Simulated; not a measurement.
# TaN: a line through a two-coordinate scan

One line of a two-coordinate grid on TaN (P6_3mc, No. 186; 4 atoms in the cell): strain +e along z and -e/2 along x and y is varied, at strain +e along x and -e along y = 15.0 %.

Program: an electronic-structure code. Level of theory: DFT PBE, scalar-relativistic, plane waves, PAW. These are calculated values, not measurements.

1 further run of the same task is left out (set aside as unsound or not needed). Runs told in other sessions of the task aren't counted.

### 1 The structure to begin with

The structure is hexagonal, space group P6_3mc (No. 186). The conventional cell has a = 3.152 Å, b = 3.152 Å, c = 6.103 Å, α = 90.00°, β = 90.00°, γ = 120.00°. Ta (site symmetry 3m) has 4 N at 1.98 to 2.11 Å in its first shell of neighbours. N (site symmetry 3m) is surrounded by 4 Ta at 1.98 to 2.11 Å.

Structure file:

```cif
data_structure
_symmetry_space_group_name_H-M 'P 1'
_symmetry_Int_Tables_number 1
_cell_length_a 3.1519
_cell_length_b 3.1519
_cell_length_c 6.1026
_cell_angle_alpha 90.000
_cell_angle_beta 90.000
_cell_angle_gamma 120.000
_cell_volume 52.51
loop_
_atom_site_label
_atom_site_type_symbol
_atom_site_fract_x
_atom_site_fract_y
_atom_site_fract_z
_atom_site_occupancy
Ta1 Ta 0.33333 0.66667 0.03049 1
Ta2 Ta 0.66667 0.33333 0.53049 1
N1 N 0.33333 0.66667 0.35451 1
N2 N 0.66667 0.33333 0.85451 1
```

It is the result of an earlier relaxation at this level (volume 13.13 Å³/atom; gap on the mesh: none (metal)).

### 2 The scan

The energy is mapped over two homogeneous strains (x along [1 0 0], y along [1 2 0], z along [0 0 1] of the conventional cell).

- strain +e along x and -e along y: 5 values from −15.0 to 15.0 %
- strain +e along z and -e/2 along x and y: 5 values from −15.0 to 15.0 %

Nothing else is relaxed (fractional coordinates fixed). Energies count from the relaxed crystal. Points are written as (first, second).

### 3 Point (15.0 %, −15.0 %)

Contents of input.yaml:

```yaml
crystal:
  lattice:
    - [3.8611350234, 0.0, 0.0]
    - [-1.9305675117, 2.5249411766, 0.0]
    - [0.0, 0.0, 5.1872384312]
  atoms:
    - { symbol: Ta, position: [0.3333333333, 0.6666666667, 0.0304880884] }
    - { symbol: Ta, position: [0.6666666667, 0.3333333333, 0.5304880884] }
    - { symbol: "N", position: [0.3333333333, 0.6666666667, 0.3545119116] }
    - { symbol: "N", position: [0.6666666667, 0.3333333333, 0.8545119116] }
basis:
  ecutwfc: 520.0
kpoints:
  mp_grid: { grid: [15, 15, 8] }
hamiltonian:
  xc: pbe
  pseudopotentials: { kind: paw, paw: { folder: soft_1 } }
scf:
  occupations: { method: gaussian, width: 0.15 }
output:
  forces: true
  stress: true
  eigenvalues: true
```

Command:

```console
$ dft run input.yaml --threads 2 --pin off --max-ram 4096MiB --backend cpu --events-out ev --progress --plain --runs-dir out
```

The log of the run, cut to the lines that bear on the results:

```text
Warning: RAYON_NUM_THREADS=2 ignored (pool sized by the plan → 2); use --threads N
[...]
Pseudopotentials: kind: paw
Pseudopotential: Ta, paw, valence charge 13, recommended cutoff 420 eV (normal), <dir>
Pseudopotential: N, paw, valence charge 5, recommended cutoff 420 eV (normal), <dir>
Functional definition: PBE
[...]
Crystal: 4 atoms, lattice volume = 50.571 Å³
Basis set: ecut = 520 eV, 1373 PW (Γ), exchange–correlation on 60×48×80 points (8 copies of the dense FFT grid, shifted against one another)
Bands: 22, of which v1, the nominal top of the filled ones, is band 18 counted from 1 (17 counted from 0)
Symmetry: 4 space group operations
Space group: Cmc21 (ITA 36), of the structure as read, at distance tolerance 3.7e-5 Å
k-points: 320 of 1800 (time reversal used)
[...]
SCF iter   1: F=—  HF=-20634.728482 eV  |F-HF|=—  |Δ(HF+E_count)|=         —  Δρ=1.05e-1  dr2=5.34e0  ethr=3.10e-3  ⟨swp⟩=4.7  Hψ=28803  notcnv=0
[...]
SCF iter   8: F=-20633.213748 eV  HF=-20633.213748 eV  |F-HF|=1.89e-9  |Δ(HF+E_count)|=   1.17e-7  Δρ=4.20e-6  dr2=7.10e-9  ethr=2.78e-10  ⟨swp⟩=5.2  Hψ=30532  notcnv=0
[...]
SCF converged after 8 iterations
Free energy (F): -20633.213748 eV
[...]
E sigma→0 (E₀):  -20633.205131 eV
Entropy (-TS):   -0.017234 eV (-4.309 meV/atom)
Fermi energy:    17.065176 eV
[...]
--- Forces (eV/Å), atoms counted from 1 ---
  atom   1  Ta     0.00000000    -4.53636201    -9.07908690
  atom   2  Ta     0.00000000     4.53636201    -9.07908690
  atom   3  N     -0.00000000    -2.92175285     9.07910733
  atom   4  N     -0.00000000     2.92175285     9.07910733
[...]
--- Stress (GPa, compression-positive) ---
      -18.108036       0.000000      -0.000000
        0.000000      40.898221       0.000000
       -0.000000       0.000000     133.483115
  P = ⅓ Tr σ = 52.0911 GPa (520.911 kbar)
--- Band table (eV; the first three rows and the last of 320) ---
  k-point 0: bands = ["-51.3777", "-51.3345", "-19.1113", "-18.3331", "-17.9102", "-17.8541", "-17.7744", "-17.7535", "-0.3344", "1.7378", "9.9142", "10.1195", "10.2268", "11.0205", "11.2100", "12.6725", "15.2601", "15.5593", "15.9298", "17.5185", "17.9810", "19.9470"]
[...]
```

It took 39 s on 2 threads of Arm Neoverse N1, shared host; peak memory 0.69 GiB.

That is 1082 meV/atom from the zero.

### 4 Point (15.0 %, −7.5 %)

input.yaml: that of step 3 with these lines changed.

```diff
@@ -2,5 +2,5 @@
   lattice:
-    - [3.8611350234, 0.0, 0.0]
-    - [-1.9305675117, 2.5249411766, 0.0]
-    - [0.0, 0.0, 5.1872384312]
+    - [3.7429370125, 0.0, 0.0]
+    - [-1.8714685063, 2.4225786965, 0.0]
+    - [0.0, 0.0, 5.6449359399]
   atoms:
@@ -23 +23,5 @@
   eigenvalues: true
+  write_density: true
+  write_potential: true
+  elf: true
+  volumetric_format: npy
```

Command:

```console
$ dft run input.yaml --threads 2 --pin off --max-ram 4096MiB --backend cpu --events-out ev --progress --plain --runs-dir out
```

The log of the run, cut to the lines that bear on the results:

```text
Warning: RAYON_NUM_THREADS=2 ignored (pool sized by the plan → 2); use --threads N
[...]
Pseudopotentials: kind: paw
Pseudopotential: Ta, paw, valence charge 13, recommended cutoff 420 eV (normal), <dir>
Pseudopotential: N, paw, valence charge 5, recommended cutoff 420 eV (normal), <dir>
Functional definition: PBE
[...]
Crystal: 4 atoms, lattice volume = 51.186 Å³
Basis set: ecut = 520 eV, 1367 PW (Γ), exchange–correlation on 60×48×90 points (8 copies of the dense FFT grid, shifted against one another)
Bands: 22, of which v1, the nominal top of the filled ones, is band 18 counted from 1 (17 counted from 0)
Symmetry: 4 space group operations
Space group: Cmc21 (ITA 36), of the structure as read, at distance tolerance 3.7e-5 Å
k-points: 320 of 1800 (time reversal used)
[...]
SCF iter   1: F=—  HF=-20636.358888 eV  |F-HF|=—  |Δ(HF+E_count)|=         —  Δρ=8.63e-2  dr2=3.84e0  ethr=3.10e-3  ⟨swp⟩=4.7  Hψ=26660  notcnv=0
[...]
SCF iter   8: F=-20635.366390 eV  HF=-20635.366390 eV  |F-HF|=1.61e-9  |Δ(HF+E_count)|=   1.24e-7  Δρ=4.44e-6  dr2=9.07e-9  ethr=2.78e-10  ⟨swp⟩=9.2  Hψ=47704  notcnv=0
[...]
SCF converged after 8 iterations
Free energy (F): -20635.366390 eV
[...]
E sigma→0 (E₀):  -20635.359593 eV
Entropy (-TS):   -0.013593 eV (-3.398 meV/atom)
Fermi energy:    16.736251 eV
[...]
--- Forces (eV/Å), atoms counted from 1 ---
  atom   1  Ta     0.00000000    -3.96315118    -2.31419801
  atom   2  Ta    -0.00000000     3.96315118    -2.31419801
  atom   3  N      0.00000000    -3.15810614     2.31421161
  atom   4  N     -0.00000000     3.15810614     2.31421161
[...]
--- Stress (GPa, compression-positive) ---
      -20.213332      -0.000000       0.000000
       -0.000000      43.521785      -0.000000
        0.000000      -0.000000      57.857441
  P = ⅓ Tr σ = 27.0553 GPa (270.553 kbar)
--- Band table (eV; the first three rows and the last of 320) ---
[... band rows left out ...]
[...]
```

Run time: 58 s. Hardware: 2 threads of Arm Neoverse N1, shared host; peak memory 0.68 GiB.

The maps below are laid out on this run's own conventional cell (a, b, c = 3.743, 4.845, 5.645 Å).

Density in a lattice plane of the grid's cell (edges 4.85 and 5.64 Å, at 0.000 of the third edge), which holds Ta and N.

Ten even steps from '0' (0.07 e/Å³) to '9' (4.79 e/Å³):
```
00000000002798896200
00000000001589984100
00000000000245531000
00000000000122210000
00000000000134421000
00000000001357742000
00000001011467752000
00001244322367642000
00013699742234321000
00025988972111100000
00026988972000000000
00014899851000000000
00001355420000000000
00000122110000000000
00001244310000000000
00002477531000000000
00002577641101100000
00002467632234421000
00001234322479963100
00000011112798895200
```
Columns run along the first of these edges and rows up along the second, over one cell in 20 and 20 even steps from the bottom left corner. Atoms in the plane (fractional): Ta at (0.67, 0.97), Ta at (0.33, 0.47), N at (0.67, 0.65), N at (0.33, 0.15).

ELF in the same plane.

Values, 12 rows by 10 columns:
```
0.50 0.40 0.23 0.25 0.15 0.44 0.65 0.50 0.71 0.22
0.31 0.33 0.22 0.19 0.18 0.15 0.40 0.46 0.19 0.11
0.10 0.13 0.15 0.16 0.25 0.58 0.74 0.77 0.63 0.20
0.07 0.07 0.09 0.18 0.15 0.71 0.50 0.26 0.79 0.35
0.18 0.11 0.42 0.79 0.63 0.41 0.74 0.58 0.76 0.33
0.42 0.23 0.71 0.26 0.51 0.42 0.55 0.71 0.49 0.31
0.50 0.22 0.71 0.50 0.65 0.44 0.15 0.25 0.23 0.40
0.31 0.11 0.19 0.47 0.41 0.15 0.18 0.20 0.21 0.33
0.10 0.20 0.63 0.77 0.74 0.58 0.25 0.16 0.15 0.13
0.07 0.35 0.79 0.26 0.50 0.71 0.16 0.18 0.09 0.07
0.18 0.33 0.76 0.58 0.74 0.41 0.63 0.79 0.42 0.11
0.42 0.31 0.49 0.72 0.55 0.42 0.51 0.26 0.71 0.23
```
Columns run along the first of these edges and rows up along the second, over one cell in 10 and 12 even steps from the bottom left corner. Atoms in the plane (fractional): Ta at (0.67, 0.97), Ta at (0.33, 0.47), N at (0.67, 0.65), N at (0.33, 0.15).

Both are smooth fields of the valence electrons: close to the nuclei they are not physical.

Maxima of ELF outside the ion cores: 0.84 beside N, off the lines to its neighbours, 0.6 Å from N; 0.84 in the shell around N, 0.5 Å from N; 0.53 between the atoms, 1.9 Å from Ta.

That is 543 meV/atom from the zero.

### 5 Point (15.0 %, 0.0 %)

input.yaml: that of step 4 with these lines changed.

```diff
@@ -2,5 +2,5 @@
   lattice:
-    - [3.7429370125, 0.0, 0.0]
-    - [-1.8714685063, 2.4225786965, 0.0]
-    - [0.0, 0.0, 5.6449359399]
+    - [3.6247390016, 0.0, 0.0]
+    - [-1.8123695008, 2.3202162164, 0.0]
+    - [0.0, 0.0, 6.1026334485]
   atoms:
```

Command:

```console
$ dft run input.yaml --threads 2 --pin off --max-ram 4096MiB --backend cpu --events-out ev --progress --plain --runs-dir out
```

The log of the run:

```text
Warning: RAYON_NUM_THREADS=2 ignored (pool sized by the plan → 2); use --threads N
Engine: dft, aarch64-unknown-linux-gnu
Pseudopotentials: kind: paw
Pseudopotential: Ta, paw, valence charge 13, recommended cutoff 420 eV (normal), <dir>
Pseudopotential: N, paw, valence charge 5, recommended cutoff 420 eV (normal), <dir>
Functional definition: PBE
  parameter kappa = 0.804
  parameter beta = 0.06672455060314922
  exchange = pbe_x(kappa = kappa, mu = beta*pi^2/3)
  correlation = pbe_c(beta = beta)
Crystal: 4 atoms, lattice volume = 51.324 Å³
Basis set: ecut = 520 eV, 1405 PW (Γ), exchange–correlation on 54×48×96 points (8 copies of the dense FFT grid, shifted against one another)
Bands: 22, of which v1, the nominal top of the filled ones, is band 18 counted from 1 (17 counted from 0)
Symmetry: 4 space group operations
Space group: Cmc21 (ITA 36), of the structure as read, at distance tolerance 3.7e-5 Å
k-points: 320 of 1800 (time reversal used)
Non-local potential: Ta, projectors of the file, l = 0: 3, l = 1: 2, l = 2: 2, l = 3: 1
Non-local potential: N, projectors of the file, l = 0: 2, l = 1: 2, l = 2: 1
PAW form: soft (Blöchl's): semilocal exchange-correlation on the pseudo side does not see the compensation charge
PAW one-centre angular grid: Ta, 590 points (default); XC on 64 Gauss nodes
PAW one-centre angular grid: N, 110 points (default); XC on 64 Gauss nodes
Initial density: superposition of atomic densities (chi_scale 0.1, normalization cell, long waves kept (reshape's long-wave potential 0.00 eV rms))
Initial wavefunctions: pseudopotential atomic-orbital guess
Functional: x = pbe(κ = 0.804, μ = 0.2195149727645171), c = pbe(β = 0.06672455060314922)
SCF iter   1: F=—  HF=-20636.391386 eV  |F-HF|=—  |Δ(HF+E_count)|=         —  Δρ=7.39e-2  dr2=2.78e0  ethr=3.10e-3  ⟨swp⟩=4.8  Hψ=26672  notcnv=0
preconditioner: auto → Kerker (q_TF=auto, 2.572 Å⁻¹)  [metal: Δε(μ)=0.004 eV  Ē_g=8.816 eV  σ=0.150 eV  W_gap=0.02  n_scr=16 (ndim 8)  ℏωp=23.2 eV  f_vac=0.000  D(μ)=1.22/eV (n_scr^D=4)]
SCF iter   2: F=—  HF=-20635.811208 eV  |F-HF|=—  |Δ(HF+E_count)|=   5.80e-1  Δρ=3.60e-2  dr2=4.13e-1  ethr=3.10e-3  ⟨swp⟩=2.0  Hψ=13828  notcnv=0  defer=2
SCF iter   3: F=—  HF=-20635.732300 eV  |F-HF|=—  |Δ(HF+E_count)|=   7.89e-2  Δρ=1.61e-2  dr2=1.11e-1  ethr=1.15e-3  ⟨swp⟩=1.0  Hψ=7038  notcnv=0  defer=2
SCF iter   4: F=—  HF=-20635.708659 eV  |F-HF|=—  |Δ(HF+E_count)|=   2.36e-2  Δρ=2.90e-3  dr2=4.03e-3  ethr=3.08e-4  ⟨swp⟩=2.1  Hψ=9886  notcnv=0  defer=2
SCF iter   5: F=—  HF=-20635.708834 eV  |F-HF|=—  |Δ(HF+E_count)|=   1.74e-4  Δρ=5.85e-4  dr2=1.73e-4  ethr=1.12e-5  ⟨swp⟩=2.3  Hψ=11369  notcnv=0  defer=2
SCF iter   6: F=—  HF=-20635.708870 eV  |F-HF|=—  |Δ(HF+E_count)|=   3.61e-5  Δρ=1.41e-4  dr2=9.61e-6  ethr=4.81e-7  ⟨swp⟩=2.0  Hψ=9540  notcnv=0  defer=2
SCF iter   7: F=—  HF=-20635.708927 eV  |F-HF|=—  |Δ(HF+E_count)|=   5.78e-5  Δρ=2.60e-5  dr2=2.42e-7  ethr=2.67e-8  ⟨swp⟩=2.0  Hψ=9649  notcnv=0  defer=2
SCF iter   8: F=-20635.708928 eV  HF=-20635.708928 eV  |F-HF|=1.35e-9  |Δ(HF+E_count)|=   1.51e-7  Δρ=5.23e-6  dr2=1.30e-8  ethr=2.78e-10  ⟨swp⟩=9.1  Hψ=48095  notcnv=0
SCF 1 converged in 8 iterations: F = -20635.708928 eV  dr2 = 1.30e-8
SCF converged after 8 iterations
Free energy (F): -20635.708928 eV
Harris-Foulkes:  -20635.708928 eV  (|F-HF|=1.35e-9)
Internal energy: -20635.695995 eV  (E = F + TS)
E sigma→0 (E₀):  -20635.702461 eV
Entropy (-TS):   -0.012933 eV (-3.233 meV/atom)
Fermi energy:    16.575556 eV
--- Per-component energies (eV) ---
  E_band       = -233.088241
  E_kinetic    = 1048.332408
  E_local      = -1634.161181  (includes V_loc(G=0)·N_el)
  E_nonlocal   = 50.254152
  E_hartree    = 584.111250
  E_xc         = -761.805499
  E_vxc        = -618.474894  (∫ρ·V_xc dr)
  E_paw        = -16866.160867  (= ΣΔE_a)
  E_vpaw       = -247.261816  (= ΣTr[D̂ρ^β])
  E_aug_tail   = 0.000029  (compensation charges beyond the density's cutoff)
  E_ewald      = -3056.266287
  E_smearing   = -0.012933  (= −TS)
  E_closure    = 0.000000  (closes the sum)
  Σ components = -20635.708928   (vs F -20635.708928, Δ=0.00e0)
--- Forces (eV/Å), atoms counted from 1 ---
  atom   1  Ta     0.00000000    -3.50716147     1.01949436
  atom   2  Ta     0.00000000     3.50716147     1.01949436
  atom   3  N      0.00000000    -3.21183909    -1.01949507
  atom   4  N      0.00000000     3.21183909    -1.01949507
  max |Σ_I F_I| component: 1.42e-6 eV/Å
--- Stress (GPa, compression-positive) ---
      -15.187498       0.000000       0.000000
        0.000000      52.074582       0.000000
        0.000000       0.000000      10.373869
  P = ⅓ Tr σ = 15.7537 GPa (157.537 kbar)
--- Band table (eV; the first three rows and the last of 320) ---
  k-point 0: bands = ["-51.8927", "-51.8816", "-18.8537", "-18.4846", "-18.2086", "-18.1880", "-18.1703", "-18.1340", "-0.3893", "1.2644", "9.2660", "9.5495", "10.7646", "11.2061", "11.6986", "13.1992", "15.5125", "15.6766", "16.1373", "17.8328", "18.7465", "18.7771"]
  k-point 1: bands = ["-51.8922", "-51.8820", "-18.8404", "-18.4998", "-18.2078", "-18.1888", "-18.1684", "-18.1351", "-0.3296", "1.1984", "9.2397", "9.5068", "10.7756", "11.1826", "11.7482", "13.1322", "15.6346", "15.7483", "16.2872", "17.7427", "18.7704", "18.8677"]
  k-point 2: bands = ["-51.8910", "-51.8832", "-18.8024", "-18.5423", "-18.2056", "-18.1910", "-18.1632", "-18.1384", "-0.1583", "1.0115", "9.1868", "9.4003", "10.8092", "11.1190", "11.8915", "12.9461", "15.9557", "15.9684", "16.6395", "17.4807", "18.8471", "19.1463"]
  k-point 319: bands = ["-51.8516", "-51.8516", "-18.6668", "-18.6668", "-18.5083", "-18.5083", "-18.3995", "-18.3995", "1.0834", "1.0834", "9.7373", "9.7373", "10.7314", "10.7314", "12.3850", "12.3850", "15.6927", "15.6927", "17.2732", "17.2732", "18.5690", "18.5690"]
```

It took 56 s on 2 threads of Arm Neoverse N1, shared host; peak memory 0.69 GiB.

The maps below are laid out on this run's own conventional cell (a, b, c = 3.625, 4.640, 6.103 Å).

Density in a lattice plane of the grid's cell (edges 4.64 and 6.10 Å, at 0.000 of the third edge), which holds Ta and N.

Values in e/Å³, 12 rows by 10 columns:
```
0.18 0.15 0.15 0.17 0.25 1.23 4.37 4.64 2.59 0.39
0.11 0.10 0.10 0.11 0.16 0.36 1.18 1.49 0.57 0.18
0.07 0.07 0.09 0.11 0.17 0.43 1.26 1.56 0.63 0.17
0.08 0.08 0.13 0.23 0.32 0.92 3.22 3.57 1.40 0.25
0.13 0.18 0.80 2.45 1.99 1.17 2.62 2.74 0.98 0.25
0.19 0.43 2.99 4.33 4.52 1.68 0.65 0.56 0.32 0.19
0.18 0.39 2.59 4.63 4.36 1.23 0.25 0.17 0.15 0.15
0.11 0.18 0.56 1.49 1.18 0.36 0.16 0.11 0.10 0.10
0.07 0.17 0.63 1.57 1.26 0.43 0.17 0.11 0.09 0.07
0.08 0.25 1.40 3.58 3.22 0.92 0.32 0.23 0.13 0.08
0.13 0.25 0.98 2.76 2.62 1.17 1.98 2.44 0.80 0.18
0.19 0.19 0.32 0.56 0.65 1.68 4.53 4.33 2.99 0.43
```
Columns run along the first of these edges and rows up along the second, over one cell in 10 and 12 even steps from the bottom left corner. Atoms in the plane (fractional): Ta at (0.67, 0.97), Ta at (0.33, 0.47), N at (0.67, 0.65), N at (0.33, 0.15).

ELF in the same plane.

Values, 12 rows by 10 columns:
```
0.49 0.44 0.25 0.23 0.14 0.50 0.66 0.53 0.73 0.24
0.28 0.32 0.25 0.26 0.20 0.16 0.38 0.44 0.21 0.11
0.07 0.10 0.16 0.20 0.29 0.59 0.80 0.84 0.69 0.22
0.06 0.06 0.08 0.11 0.18 0.76 0.51 0.29 0.80 0.41
0.17 0.09 0.37 0.75 0.57 0.46 0.74 0.59 0.77 0.38
0.42 0.24 0.71 0.29 0.50 0.47 0.42 0.62 0.45 0.34
0.49 0.24 0.73 0.53 0.66 0.50 0.14 0.23 0.25 0.44
0.28 0.11 0.21 0.44 0.38 0.16 0.20 0.26 0.25 0.32
0.07 0.22 0.69 0.85 0.81 0.59 0.28 0.20 0.15 0.10
0.06 0.41 0.80 0.28 0.51 0.76 0.18 0.11 0.08 0.06
0.17 0.38 0.77 0.59 0.74 0.46 0.57 0.75 0.37 0.09
0.42 0.34 0.45 0.63 0.42 0.47 0.50 0.28 0.70 0.24
```
Columns run along the first of these edges and rows up along the second, over one cell in 10 and 12 even steps from the bottom left corner. Atoms in the plane (fractional): Ta at (0.67, 0.97), Ta at (0.33, 0.47), N at (0.67, 0.65), N at (0.33, 0.15).

Both are smooth fields of the valence electrons: close to the nuclei they are not physical.

The highest ELF values outside the cores: 0.85 on the N–Ta line, 0.6 Å from N; 0.85 beside N, off the lines to its neighbours, 0.6 Å from N; 0.82 in the shell around N, 0.6 Å from N.

On the map this point reads 458 meV/atom.

### 6 Variant: hubbard.sites [{species: Ta, l: d, u_eff: 5.0}], hubbard.double_counting amf

input.yaml: that of step 5 with these lines changed.

```diff
@@ -17,2 +17,3 @@
   pseudopotentials: { kind: paw, paw: { folder: soft_1 } }
+  hubbard: { sites: [{ species: Ta, l: d, u_eff: 5.0 }], double_counting: amf }
 scf:
@@ -21,7 +22,3 @@
   forces: true
+  eigenvalues: true
   stress: true
-  eigenvalues: true
-  write_density: true
-  write_potential: true
-  elf: true
-  volumetric_format: npy
```

Command:

```console
$ dft run input.yaml --threads 2 --pin off --max-ram 4096MiB --backend cpu --events-out ev --progress --plain --runs-dir out
```

The log of the run, cut to the lines that bear on the results:

```text
Warning: RAYON_NUM_THREADS=2 ignored (pool sized by the plan → 2); use --threads N
Ta: projections on atomic orbitals take those of the free atom [Kr 4d10 4f14] 5s2 5p6 5d3 6s2, of charge +0.00 (hamiltonian.pseudopotentials.projection_atoms); the dataset's partial waves leave at most 5.8e-5 of an orbital's norm unspanned inside its sphere
N: projections on atomic orbitals take those of the free atom [He] 2s2 2p3, of charge +0.00 (hamiltonian.pseudopotentials.projection_atoms); the dataset's partial waves leave at most 9.7e-9 of an orbital's norm unspanned inside its sphere
[...]
Pseudopotentials: kind: paw
Pseudopotential: Ta, paw, valence charge 13, recommended cutoff 420 eV (normal), <dir>
Pseudopotential: N, paw, valence charge 5, recommended cutoff 420 eV (normal), <dir>
Functional definition: PBE
[...]
Crystal: 4 atoms, lattice volume = 51.324 Å³
[...]
SCF iter   8: F=-20635.935305 eV  HF=-20635.935305 eV  |F-HF|=7.71e-9  |Δ(HF+E_count)|=   2.49e-7  Δρ=1.05e-5  dr2=5.66e-8  ethr=2.78e-10  ⟨swp⟩=6.2  Hψ=31349  notcnv=0
[...]
SCF converged after 8 iterations
Free energy (F): -20635.935305 eV
[...]
E sigma→0 (E₀):  -20635.930684 eV
Entropy (-TS):   -0.009243 eV (-2.311 meV/atom)
Fermi energy:    16.590401 eV
[...]
DFT+U double counting: amf (around mean field; hamiltonian.hubbard.double_counting)
--- Forces (eV/Å), atoms counted from 1 ---
  atom   1  Ta     0.00000000    -3.82830423     1.23947871
  atom   2  Ta     0.00000000     3.82830423     1.23947871
  atom   3  N      0.00000000    -3.45905746    -1.23944634
  atom   4  N      0.00000000     3.45905746    -1.23944634
[...]
--- Stress (GPa, compression-positive) ---
      -13.372336       0.000000       0.000000
        0.000000      52.735593       0.000000
        0.000000       0.000000      11.620019
  P = ⅓ Tr σ = 16.9944 GPa (169.944 kbar)
--- Band table (eV; the first three rows and the last of 320) ---
[... band rows left out ...]
[...]
Occupation matrices written to <dir>
```

Wall time 56 s (2 threads of Arm Neoverse N1, shared host); peak memory 0.99 GiB.

```tsv
run	ending	energy change	pressure (GPa)	gap (eV)	force (eV/Å)	cycles	time
step 5	converged	0	15.8	0.00	3.65	8	56 s
variant	converged	-56.6 meV/atom (Hubbard term changed: no physical gain or loss)	17.0	0.00	4.02	8	56 s
```

Changing the Hubbard U and double counting of the Hubbard term moves the energy by -56.6 meV/atom, and the pressure goes from 15.8 to 17.0 GPa and the largest force goes from 3.65 to 4.02 eV/Å. The U term adds an energy of its own, so the shift says nothing about which run is better.

[end of part 1 of 2]
